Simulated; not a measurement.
# F on a MgO(111) slab cut from the Fm-3m phase: a line through a two-coordinate scan, part 4 of 4

Aim: follow the energy of F on a MgO(111) slab cut from the Fm-3m phase (6 atoms of substrate and one adsorbate in a 1 × 1 cell) along one coordinate, position of F7 along the long diagonal of the hexagonal surface cell, from above Mg6, with the other held at height of F7 above the plane of Mg6 = 1.32 Å.

DFT PBE, scalar-relativistic, plane waves, PAW. The steps go on from the part before.

**9. The run at (4.05 Å, 1.32 Å)**

The COD cell was measured well above room temperature, so it is larger than a cold one.

Contents of input.yaml:

```yaml
crystal:
  lattice:
    - [3.0085896295, 0.0, 0.0]
    - [-1.5042948148, 2.6055150487, 0.0]
    - [0.0, 0.0, 23.0790062001]
  atoms:
    - { symbol: O, position: [0.3333333333, 0.6666666667, 0.1733176882] }
    - { symbol: Mg, position: [0.6666666667, 0.3333333333, 0.2265371189] }
    - { symbol: O, position: [0.0, 0.0, 0.2797565497] }
    - { symbol: Mg, position: [0.3333333333, 0.6666666667, 0.3281913936] }
    - { symbol: O, position: [0.6666666667, 0.3333333333, 0.3878542222] }
    - { symbol: Mg, position: [0.0, 0.0, 0.4367175134] }
    - { symbol: F, position: [0.7777777778, -0.7777777778, 0.4939123505], spin: 1.0 }
basis:
  ecutwfc: 420
kpoints:
  mp_grid: { grid: [9, 9, 1] }
hamiltonian:
  xc: pbe
  pseudopotentials: { kind: paw, paw: { folder: soft_1 } }
scf:
  occupations: { method: gaussian, width: 0.05 }
output:
  forces: true
  eigenvalues: true
  populations: true
  write_density: true
  write_potential: true
  elf: true
  volumetric_format: npy
magnetization:
  spin_polarized: true
efield:
  axis: 3
  dipole_correction: true
  ramp_width: 0.04
```

On the command line:

```sh
dft run input.yaml --threads 2 --pin off --max-ram 6144MiB --backend cpu --events-out ev --progress --plain --runs-dir out
```

Output:

```text
Warning: RAYON_NUM_THREADS=2 ignored (pool sized by the plan → 2); use --threads N
Engine: dft, aarch64-unknown-linux-gnu
Pseudopotentials: kind: paw
Pseudopotential: O, paw, valence charge 6, recommended cutoff 420 eV (normal), <dir>
Pseudopotential: Mg, paw, valence charge 10, recommended cutoff 420 eV (normal), <dir>
Pseudopotential: F, paw, valence charge 7, recommended cutoff 420 eV (normal), <dir>
Functional definition: PBE
  parameter kappa = 0.804
  parameter beta = 0.06672455060314922
  exchange = pbe_x(kappa = kappa, mu = beta*pi^2/3)
  correlation = pbe_c(beta = beta)
Crystal: 7 atoms, lattice volume = 180.915 Å³
Basis set: ecut = 420 eV, 3413 PW (Γ), exchange–correlation on 48×48×320 points (8 copies of the dense FFT grid, shifted against one another)
Bands: 35, of which v1, the nominal top of the filled ones, is band 28 counted from 1 (27 counted from 0)
Symmetry: 2 space group operations
k-points: 25 of 81 (time reversal used)
Non-local potential: O, projectors of the file, l = 0: 2, l = 1: 2, l = 2: 1
Non-local potential: Mg, projectors of the file, l = 0: 3, l = 1: 2, l = 2: 1
Non-local potential: F, projectors of the file, l = 0: 2, l = 1: 2, l = 2: 1
PAW form: soft (Blöchl's): semilocal exchange-correlation on the pseudo side does not see the compensation charge
PAW one-centre angular grid: O, 110 points (default); XC on 64 Gauss nodes
PAW one-centre angular grid: Mg, 110 points (default); XC on 64 Gauss nodes
PAW one-centre angular grid: F, 110 points (default); XC on 64 Gauss nodes
Initial density: superposition of atomic densities (neutral atoms: chi_scale 0, normalization atom)
Starting moments: Σ|m| = 1 μB on 1 of 7 sites
Initial wavefunctions: pseudopotential atomic-orbital guess
Functional: x = pbe(κ = 0.804, μ = 0.2195149727645171), c = pbe(β = 0.06672455060314922)
SCF iter   1: F=—  HF=-8290.988319 eV  |F-HF|=—  |Δ(HF+E_count)|=         —  Δρ=6.16e-2 (↑4.21e-2 ↓6.16e-2)  dr2=1.56e1  dr2_m=1.13e0  M=0.000 μB ∫|m|=0.145 μB  β_m=0.30  ethr=3.10e-3  p=0.000 e·Å  D=5.30e-6 V/Å  ΔV_dip=-0.00 eV  dr2_dipole=1.67e-1  V_vac-E_F(+/−)=11.13/11.13 eV  ⟨swp⟩=10.1  Hψ=9708  notcnv=0  defer=5
efield: sawtooth ramp at fractional position 0.8136 (placed from the atoms, in the widest stretch of the axis that holds none; the zero of the levels goes with the place), width 0.0400; the density the first Hamiltonian is built on has a dipole p = 0.000 e·Å; the dipole correction subtracts the counter field D = 5.30e-6 V/Å, which shifts the + side's vacuum level by -0.00 eV against the − side's; the planar-averaged density in the ramp window peaks in size at 9.0e-6 e/Å³
preconditioner: auto → LDOS  [metal: Δε(μ)=0.039 eV  Ē_g=16.380 eV  σ=0.050 eV  W_gap=0.40  n_scr=16 (ndim 8)  ℏωp=15.4 eV  f_vac=0.574  D(μ)=4.88/eV (n_scr^D=16)]
spin=Collinear: LDOS preconditioning applied to the charge; magnetization (m = ρ↑ − ρ↓) channel mixes plain (no charge-response kernel on spin).
SCF iter   2: F=—  HF=-8289.393496 eV  |F-HF|=—  |Δ(HF+E_count)|=    1.59e0  Δρ=5.08e-2 (↑3.87e-2 ↓5.08e-2)  dr2=5.70e1  dr2_m=2.29e-1  M=1.000 μB ∫|m|=1.016 μB  β_m=1.00  ethr=3.10e-3  p=-0.115 e·Å  D=-1.15e-1 V/Å  ΔV_dip=2.64 eV  dr2_dipole=2.43e1  V_vac-E_F(+/−)=11.22/8.58 eV  ⟨swp⟩=3.2  Hψ=3781  notcnv=0  defer=102  κ⁻¹=1.0e0(r=1)
SCF iter   3: F=—  HF=-8287.514854 eV  |F-HF|=—  |Δ(HF+E_count)|=    1.88e0  Δρ=4.15e-2 (↑2.24e-2 ↓4.15e-2)  dr2=3.79e0  dr2_m=1.19e0  M=0.000 μB ∫|m|=0.156 μB  β_m=0.30  ethr=3.10e-3  p=0.092 e·Å  D=9.22e-2 V/Å  ΔV_dip=-2.13 eV  dr2_dipole=4.78e-1  V_vac-E_F(+/−)=8.26/10.38 eV  ⟨swp⟩=3.3  Hψ=3412  notcnv=0  defer=96  κ⁻¹=1.8e-2(r=2)
SCF iter   4: F=—  HF=-8287.306155 eV  |F-HF|=—  |Δ(HF+E_count)|=   2.09e-1  Δρ=2.65e-2 (↑1.86e-2 ↓2.65e-2)  dr2=2.00e0  dr2_m=6.18e-1  M=0.000 μB ∫|m|=0.123 μB  β_m=0.30  ethr=3.10e-3  p=0.161 e·Å  D=1.61e-1 V/Å  ΔV_dip=-3.71 eV  dr2_dipole=6.96e-1  V_vac-E_F(+/−)=6.45/10.16 eV  ⟨swp⟩=2.7  Hψ=3188  notcnv=0  defer=112  κ⁻¹=1.9e-3(r=3)
SCF iter   5: F=—  HF=-8287.227874 eV  |F-HF|=—  |Δ(HF+E_count)|=   7.83e-2  Δρ=1.89e-2 (↑1.23e-2 ↓1.89e-2)  dr2=1.30e0  dr2_m=3.26e-1  M=0.001 μB ∫|m|=0.099 μB  β_m=0.30  ethr=3.10e-3  p=0.138 e·Å  D=1.38e-1 V/Å  ΔV_dip=-3.19 eV  dr2_dipole=5.45e-1  V_vac-E_F(+/−)=7.02/10.21 eV  ⟨swp⟩=2.1  Hψ=2225  notcnv=0  defer=100  κ⁻¹=1.8e-4(r=4)
SCF iter   6: F=—  HF=-8287.079914 eV  |F-HF|=—  |Δ(HF+E_count)|=   1.48e-1  Δρ=1.30e-2 (↑8.28e-3 ↓1.30e-2)  dr2=7.12e-1  dr2_m=1.73e-1  M=0.004 μB ∫|m|=0.078 μB  β_m=0.30  ethr=2.36e-3  p=0.076 e·Å  D=7.58e-2 V/Å  ΔV_dip=-1.75 eV  dr2_dipole=3.30e-1  V_vac-E_F(+/−)=8.46/10.21 eV  ⟨swp⟩=2.3  Hψ=2435  notcnv=0  defer=104  κ⁻¹=1.5e-5(r=5)
SCF iter   7: F=—  HF=-8286.976070 eV  |F-HF|=—  |Δ(HF+E_count)|=   1.04e-1  Δρ=9.80e-3 (↑5.70e-3 ↓9.80e-3)  dr2=3.94e-1  dr2_m=9.26e-2  M=0.009 μB ∫|m|=0.067 μB  β_m=0.31  ethr=1.29e-3  p=0.015 e·Å  D=1.47e-2 V/Å  ΔV_dip=-0.34 eV  dr2_dipole=1.80e-1  V_vac-E_F(+/−)=9.85/10.18 eV  ⟨swp⟩=2.3  Hψ=2528  notcnv=0  defer=130
Mixer restart at iter 7: flushing history
spin-set hold released at iteration 7 (site moments contracting): the magnetisation degrees of freedom join the quasi-Newton model from the next iteration; the mixer history was flushed
SCF iter   8: F=—  HF=-8286.989610 eV  |F-HF|=—  |Δ(HF+E_count)|=   1.35e-2  Δρ=2.12e-2 (↑1.22e-2 ↓2.12e-2)  dr2=8.55e0  dr2_m=7.89e-2  M=0.485 μB ∫|m|=0.494 μB  β_m=0.10  ethr=7.17e-4  p=-0.039 e·Å  D=-3.93e-2 V/Å  ΔV_dip=0.91 eV  dr2_dipole=3.79e0  V_vac-E_F(+/−)=10.92/10.01 eV  ⟨swp⟩=2.4  Hψ=2672  notcnv=0  defer=132  recentre
density mixer auto → msr1: a metal under ldos (density of states about μ 2.39 of a free-electron gas's, 16 screened modes)
SCF iter   9: F=—  HF=-8286.967971 eV  |F-HF|=—  |Δ(HF+E_count)|=   2.16e-2  Δρ=9.00e-3 (↑5.24e-3 ↓9.00e-3)  dr2=3.61e-1  dr2_m=7.85e-2  M=0.015 μB ∫|m|=0.068 μB  β_m=0.13  ethr=7.17e-4  p=0.008 e·Å  D=8.03e-3 V/Å  ΔV_dip=-0.19 eV  dr2_dipole=1.66e-1  V_vac-E_F(+/−)=9.98/10.17 eV  ⟨swp⟩=2.6  Hψ=2298  notcnv=0  defer=132
[... 18 lines left out ...]
SCF iter  28: F=-8287.174059 eV  HF=-8287.174293 eV  |F-HF|=2.34e-4  |Δ(HF+E_count)|=   7.96e-5  Δρ=2.69e-4 (↑1.74e-4 ↓2.69e-4)  dr2=2.80e-4  dr2_m=5.55e-5  M=0.994 μB ∫|m|=1.032 μB  β_m=0.94  ethr=3.71e-6  p=-0.058 e·Å  D=-5.85e-2 V/Å  ΔV_dip=1.35 eV  dr2_dipole=3.67e-5  V_vac-E_F(+/−)=10.86/9.51 eV  ⟨swp⟩=2.1  Hψ=2077  notcnv=0  defer=144
SCF iter  29: F=-8287.172936 eV  HF=-8287.174321 eV  |F-HF|=1.38e-3  |Δ(HF+E_count)|=   2.84e-5  Δρ=3.56e-4 (↑1.19e-4 ↓3.56e-4)  dr2=1.03e-3  dr2_m=5.09e-5  M=0.996 μB ∫|m|=1.035 μB  β_m=0.94  ethr=5.10e-7  p=-0.058 e·Å  D=-5.84e-2 V/Å  ΔV_dip=1.35 eV  dr2_dipole=4.29e-4  V_vac-E_F(+/−)=10.86/9.51 eV  ⟨swp⟩=2.9  Hψ=2575  notcnv=0  defer=144  recentre
SCF iter  30: F=-8287.173984 eV  HF=-8287.174297 eV  |F-HF|=3.13e-4  |Δ(HF+E_count)|=   2.38e-5  Δρ=1.91e-4 (↑8.23e-5 ↓1.91e-4)  dr2=2.66e-4  dr2_m=1.58e-5  M=0.997 μB ∫|m|=1.034 μB  β_m=0.97  ethr=5.10e-7  p=-0.058 e·Å  D=-5.83e-2 V/Å  ΔV_dip=1.34 eV  dr2_dipole=8.77e-5  V_vac-E_F(+/−)=10.85/9.51 eV  ⟨swp⟩=2.0  Hψ=2174  notcnv=0  defer=144
SCF iter  31: F=-8287.174183 eV  HF=-8287.174289 eV  |F-HF|=1.07e-4  |Δ(HF+E_count)|=   7.94e-6  Δρ=1.11e-4 (↑3.10e-5 ↓1.11e-4)  dr2=9.31e-5  dr2_m=5.99e-6  M=0.998 μB ∫|m|=1.036 μB  β_m=0.99  ethr=4.83e-7  p=-0.058 e·Å  D=-5.79e-2 V/Å  ΔV_dip=1.34 eV  dr2_dipole=3.14e-5  V_vac-E_F(+/−)=10.85/9.51 eV  ⟨swp⟩=1.5  Hψ=1791  notcnv=0  defer=144
SCF iter  32: F=-8287.174264 eV  HF=-8287.174297 eV  |F-HF|=3.24e-5  |Δ(HF+E_count)|=   7.62e-6  Δρ=4.84e-5 (↑2.85e-5 ↓4.84e-5)  dr2=2.66e-5  dr2_m=1.37e-6  M=0.998 μB ∫|m|=1.036 μB  β_m=0.99  ethr=1.69e-7  p=-0.058 e·Å  D=-5.79e-2 V/Å  ΔV_dip=1.34 eV  dr2_dipole=9.77e-6  V_vac-E_F(+/−)=10.85/9.51 eV  ⟨swp⟩=1.6  Hψ=1769  notcnv=0  defer=144
SCF iter  33: F=-8287.174297 eV  HF=-8287.174297 eV  |F-HF|=7.84e-7  |Δ(HF+E_count)|=   1.86e-7  Δρ=1.13e-5 (↑1.13e-5 ↓1.09e-5)  dr2=1.07e-6  dr2_m=4.88e-8  M=0.998 μB ∫|m|=1.036 μB  β_m=1.00  ethr=4.84e-8  p=-0.058 e·Å  D=-5.79e-2 V/Å  ΔV_dip=1.34 eV  dr2_dipole=9.68e-8  V_vac-E_F(+/−)=10.85/9.51 eV  ⟨swp⟩=1.6  Hψ=1816  notcnv=0  defer=144
SCF iter  34: F=-8287.174298 eV  HF=-8287.174298 eV  |F-HF|=1.97e-8  |Δ(HF+E_count)|=   1.56e-6  Δρ=5.30e-6 (↑5.30e-6 ↓4.15e-6)  dr2=1.90e-7  dr2_m=6.22e-9  M=0.998 μB ∫|m|=1.036 μB  β_m=0.91  ethr=1.95e-9  p=-0.058 e·Å  D=-5.79e-2 V/Å  ΔV_dip=1.34 eV  dr2_dipole=4.25e-8  V_vac-E_F(+/−)=10.85/9.51 eV  ⟨swp⟩=2.5  Hψ=2484  notcnv=0  defer=144
iter 35 met the thresholds in force, and the SCF goes on: an eigenvalue changes by 2.66 meV, over its tolerance of 0.50 meV (output.eigenvalues, Limitations)
SCF iter  35: F=-8287.174298 eV  HF=-8287.174298 eV  |F-HF|=2.91e-8  |Δ(HF+E_count)|=   2.08e-7  Δρ=2.20e-6 (↑1.70e-6 ↓2.20e-6)  dr2=3.34e-8  dr2_m=1.22e-9  M=0.998 μB ∫|m|=1.036 μB  β_m=0.78  ethr=1.82e-10  p=-0.058 e·Å  D=-5.79e-2 V/Å  ΔV_dip=1.34 eV  dr2_dipole=8.61e-9  V_vac-E_F(+/−)=10.85/9.51 eV  ⟨swp⟩=19.7  Hψ=16314  notcnv=0
SCF iter  36: F=-8287.174298 eV  HF=-8287.174298 eV  |F-HF|=1.32e-9  |Δ(HF+E_count)|=   4.10e-9  Δρ=7.28e-7 (↑3.51e-7 ↓7.28e-7)  dr2=2.27e-9  dr2_m=2.41e-10  M=0.998 μB ∫|m|=1.036 μB  ethr=6.08e-11  p=-0.058 e·Å  D=-5.79e-2 V/Å  ΔV_dip=1.34 eV  dr2_dipole=6.64e-10  V_vac-E_F(+/−)=10.85/9.51 eV  ⟨swp⟩=9.4  Hψ=11771  notcnv=0
SCF 1 converged in 36 iterations: F = -8287.174298 eV  dr2 = 2.27e-9
at 3 of the mixer's solves, the last at iteration 20, it left a direction of its history that read negative out of its fit and stepped the other way along it
WARN: The output density's exchange-correlation potential varies sharply where the density is thin. Do not read a vacuum level from v_tot or v_xc, or from such a field of the output density. On a cell that repeats whose density bears no net charge and no dipole along the vacuum's axis use v_es (v_loc + v_h of the components); under efield.dipole_correction with no amplitude use v_es + v_field, which holds any external_charges[].barrier, or the levels of the report's work_function block, which leave it out; under a non-zero efield.amplitude the vacuum is tilted and has no level; on a cell that repeats and bears such a dipole with no correction it is tilted too, and efield.dipole_correction with no amplitude gives each side of its ramp a level where efield: is served; in a cell that repeats whose density bears a net charge (total_charge, or a fill off its count) it is curved and has none; of a slab under crystal.periodic whose density bears no net charge use v_es, which has a level on each side, short of where the two are joined; of another it falls or rises all the way out and has none; of a slab beside external_charges read slab_vacuum_level instead, which it has where they leave it neutral. The grid or the basis barely resolves most such structure, and the values can differ between equally converged runs; as a rule a tighter scf.convergence.dr2_threshold does not remove it. Where the density itself ripples (under the LDA too) a higher basis.ecutwfc lessens it. The files hold the spikes' plane waves up to the density's cutoff. Files: v_tot_of_output_density and the like, and their columns of v_z.tsv (output.write_potential); v_xc_of_output_density and the like, and their columns of v_comp_z.tsv (output.write_potential_components). Measured: with its Gaussian average of σ = 0.25 Å subtracted twice, the exchange-correlation potential is over 0.1 eV at 566 of the grid points where the equally averaged density (valence and model cores) is under 1e-3 e/Å³, and 1.27 eV at the most among them, at an averaged density of 4.8e-7 e/Å³. The input density's (outcome.potential() and, of a run that writes arrays, v_tot and v_xc) is over 0.1 eV, so measured, at 170 points of its own thin density, 0.337 eV at the most. See output.write_potential in the manual, Limitations
SCF converged after 36 iterations
an eigenvalue changed by more than its tolerance at an iteration that met the thresholds in force, so the SCF went on 1 time: the last check found none over its tolerance
Magnetization: 0.9978 μB (27.9989 up, 27.0011 down)
Absolute magnetization: 1.0358 μB (∫|ρ↑−ρ↓|, with the PAW one-centre terms)
Spin contamination: 0.0056 ħ² per cell (⟨S²⟩ above its minimum at these occupations)
Per-site moments (μB) at R_I (Å): [(0.8449325211048965, 0.8775500776359972), (0.0025065270675674717, 0.8775500776359972), (0.01181321828999698, 0.8520640009813137), (-0.00017011526107882128, 0.8520640009813137), (0.012186116544828821, 0.8542782063865028), (-0.00018055429588797456, 0.7243316169781817), (0.039081549420015044, 0.7243316169781817)]
Free energy (F): -8287.174298 eV
Harris-Foulkes:  -8287.174298 eV  (|F-HF|=1.32e-9)
Internal energy: -8287.171455 eV  (E = F + TS)
E sigma→0 (E₀):  -8287.172877 eV
Entropy (-TS):   -0.002844 eV (-0.406 meV/atom)
Fermi energy:    -3.774725 eV
Dipole field:    D = -0.057878 V/Å  (p = -0.057866 e·Å, saw-weighted, corrected)
Work function:   Φ+ = 10.8469 eV   Φ− = 9.5111 eV
Levels:          The Fermi level and band energies are counted from a zero that moves with the ramp; work functions are not
--- Per-component energies (eV) ---
  E_band       = -1539.623153
  E_kinetic    = 919.646560
  E_local      = -60350.787239  (includes V_loc(G=0)·N_el)
  E_nonlocal   = 828.451749
  E_hartree    = 28936.343558
  E_xc         = -375.439209
  E_vxc        = -480.724246  (∫ρ·V_xc dr)
  E_paw        = -1593.761893  (= ΣΔE_a)
  E_vpaw       = -328.996858  (= ΣTr[D̂ρ^β])
  E_aug_tail   = 0.002610  (compensation charges beyond the density's cutoff)
  E_efield     = 0.001675  (sawtooth field / dipole correction)
  E_vefield    = 0.094971  (∫n·V_field dr)
  E_ewald      = 23348.370735
  E_smearing   = -0.002844  (= −TS)
  E_closure    = 0.000000  (closes the sum)
  Σ components = -8287.174298   (vs F -8287.174298, Δ=0.00e0)
--- Forces (eV/Å), atoms counted from 1 ---
  atom   1  O     -0.00016925     0.00009772     0.79789827
  atom   2  Mg     0.00014413    -0.00008321    -1.51224157
  atom   3  O     -0.00592636     0.00342159    -0.03851256
  atom   4  Mg    -0.00105862     0.00061120     1.45277735
  atom   5  O     -0.29216883     0.16868375    -1.70091784
  atom   6  Mg     1.71124579    -0.98798822     0.64617777
  atom   7  F     -1.41206618     0.81525679     0.35484178
  max |Σ_I F_I| component: 2.32e-5 eV/Å
--- Band table (eV; the first three rows and the last of 50) ---
[... 4 lines left out ...]
--- Löwdin populations: 7 sites ---
  site symbol       q [e]    m [muB]
     0      O      6.7432     0.9581
     1     Mg      8.4520    -0.0205
     2      O      7.3947     0.0127
     3     Mg      8.4746    -0.0010
     4      O      7.3740     0.0134
     5     Mg      8.4071    -0.0012
     6      F      7.7119     0.0453
  spilling = 0.008046 (of n_electrons = 55.000000)
```

It took 88 s on 2 threads of Arm Neoverse N1, shared host; peak memory 0.54 GiB.

Read from this run: work function 10.85 eV (top face), 9.51 eV (bottom face); dipole along +c -0.058 e·Å per cell.

Plane-averaged electrostatic potential energy of an electron across the slab, counted from the Fermi level:

(z (Å), V (eV)): (0.00, 9.51), (0.29, 9.51), (0.58, 9.51), (1.15, 9.51), (1.44, 9.51), (1.73, 9.51), (2.02, 9.49), (2.60, 9.37), (2.88, 9.10), (3.17, 8.32), (3.46, 4.96), (3.75, -0.02), (4.33, -2.96), (4.62, -3.04), (4.90, -8.63), (5.19, -12.92), (5.77, -4.46), (6.06, -3.78), (6.35, -5.29), (6.64, -5.35), (6.92, -5.12), (7.50, -13.04), (7.79, -11.17), (8.08, -4.48), (8.37, -0.95), (8.94, -4.29), (9.23, -3.97), (9.52, -4.67), (9.81, -9.66), (10.39, -8.42), (10.67, -1.24), (10.96, 0.10), (11.25, -0.57), (11.54, 1.07), (12.12, 9.58), (12.40, 10.45), (12.69, 10.72), (12.98, 10.81), (13.56, 10.84), (13.85, 10.85), (14.14, 10.85), (14.42, 10.85), (14.71, 10.85), (15.29, 10.85), (15.58, 10.85), (15.87, 10.85), (16.16, 10.85), (16.73, 10.85), (17.02, 10.85), (17.31, 10.85)

By site:

```
atom  moment in the atom's sphere (μB)  Löwdin electrons
  O1                              0.84              6.74
 Mg2                              0.00              8.45
  O3                              0.01              7.39
 Mg4                              0.00              8.47
  O5                              0.01              7.37
 Mg6                              0.00              8.41
  F7                              0.04              7.71
```

The Löwdin counts miss 0.44 of the 55 electrons, which the atomic orbitals do not span, so they are no charges.

The maps below are laid out on this run's own conventional cell (a, b, c = 5.211, 3.009, 23.079 Å).

Density in a lattice plane of the grid's cell (edges 5.21 and 23.08 Å, at 0.000 of the third edge), which holds O and Mg and F.

Ten even steps from ' ' (0.00 e/Å³) to '@' (15.81 e/Å³):
```
            
            
        ..  
        ..  
    ..      
::          
        ::  
    --      
@@          
  ++..      
            
            
            
            
            
            
            
            
            
            
```
Columns run along the first of these edges and rows up along the second, over one cell in 6 and 20 even steps from the bottom left corner. Atoms in the plane (fractional): O at (0.67, 0.83), Mg at (0.33, 0.77), O at (0.00, 0.72), Mg at (0.67, 0.67), O at (0.33, 0.61), Mg at (0.00, 0.56), F at (0.22, 0.51).

ELF in the same plane.

Values, 12 rows by 6 columns:
```
0.00 0.00 0.00 0.01 0.06 0.01
0.02 0.05 0.04 0.70 0.53 0.66
0.82 0.25 0.34 0.03 0.06 0.43
0.29 0.09 0.32 0.03 0.11 0.05
0.34 0.23 0.81 0.59 0.05 0.03
0.30 0.71 0.81 0.03 0.01 0.02
0.00 0.02 0.01 0.00 0.00 0.00
0.00 0.00 0.00 0.00 0.00 0.00
0.00 0.00 0.00 0.00 0.00 0.00
0.00 0.00 0.00 0.00 0.00 0.00
0.00 0.00 0.00 0.00 0.00 0.00
0.00 0.00 0.00 0.00 0.00 0.00
```
Columns run along the first of these edges and rows up along the second, over one cell in 6 and 12 even steps from the bottom left corner. Atoms in the plane (fractional): O at (0.67, 0.83), Mg at (0.33, 0.77), O at (0.00, 0.72), Mg at (0.67, 0.67), O at (0.33, 0.61), Mg at (0.00, 0.56), F at (0.22, 0.51).

Both are smooth fields of the valence electrons: close to the nuclei they are not physical.

Spin density (up less down) in a lattice plane of the grid's cell (edges 5.21 and 23.08 Å, at 0.000 of the third edge), which holds O and Mg and F.

Ten even steps from '0' (0.00 e/Å³) to '9' (0.09 e/Å³):
```
000000
000000
000303
000403
100000
200000
000000
003000
000000
091000
000000
000000
000000
000000
000000
000000
000000
000000
000000
000000
```
Columns run along the first of these edges and rows up along the second, over one cell in 6 and 20 even steps from the bottom left corner. Atoms in the plane (fractional): O at (0.67, 0.83), Mg at (0.33, 0.77), O at (0.00, 0.72), Mg at (0.67, 0.67), O at (0.33, 0.61), Mg at (0.00, 0.56), F at (0.22, 0.51).

The highest ELF values outside the cores: 0.91 beside O, off the lines to its neighbours, 0.5 Å from O; 0.86 in the shell around O, 0.6 Å from O; 0.84 in the shell around F, 0.5 Å from F.

**10. What came out**

The summary covers parts 1 to 4.

```
position of F7 along the long diagonal of the hexagonal surface cell, from above Mg6 (Å)  step  energy (eV)  slope (eV per Å)  magnetic moment (μB per cell)  work function of the top face (eV)  dipole moment (e·Å)
                                                                                    0.58     3         3.17              −7.1                           0.89                               11.47               −0.084
                                                                                    1.16     4         0.45              −2.1                           0.99                               10.87               −0.059
                                                                                    1.74     5         0.00               0.0                          −0.99                               10.81               −0.056
                                                                                    2.32     6         0.16               0.4                           0.90                               10.70               −0.051
                                                                                    2.90     7         0.39               0.3                           1.00                               10.65               −0.050
                                                                                    3.47     8         0.46               0.0                           1.00                               10.65               −0.050
                                                                                    4.05     9         0.74               1.6                           1.00                               10.85               −0.058
                                                                                    4.63     –         3.22               6.9                           1.00                               11.45               −0.084
```

Energies count from the lowest point of the line. Rows without a step come from runs not printed here or follow by symmetry. Slopes come from the forces (and the stress, where the cell changes), not from differences of energies.

Along the line the energy is lowest at 1.74 Å. The highest point computed, at 4.63 Å, lies 3.22 eV above the lowest. This is one cut through a surface in two coordinates; it holds the lowest point sampled, which need not be a minimum. Between some neighbouring points the energy changes steeply, from close contacts of the rigid frames or a change of state; the map doesn't tell which. The host is rigid and the atom is kept to this plane, so wells and barriers of the map are not those of diffusion. Where forces pass 15 eV/Å atoms stand far too close, the PAW spheres overlap strongly and those numbers are rough.
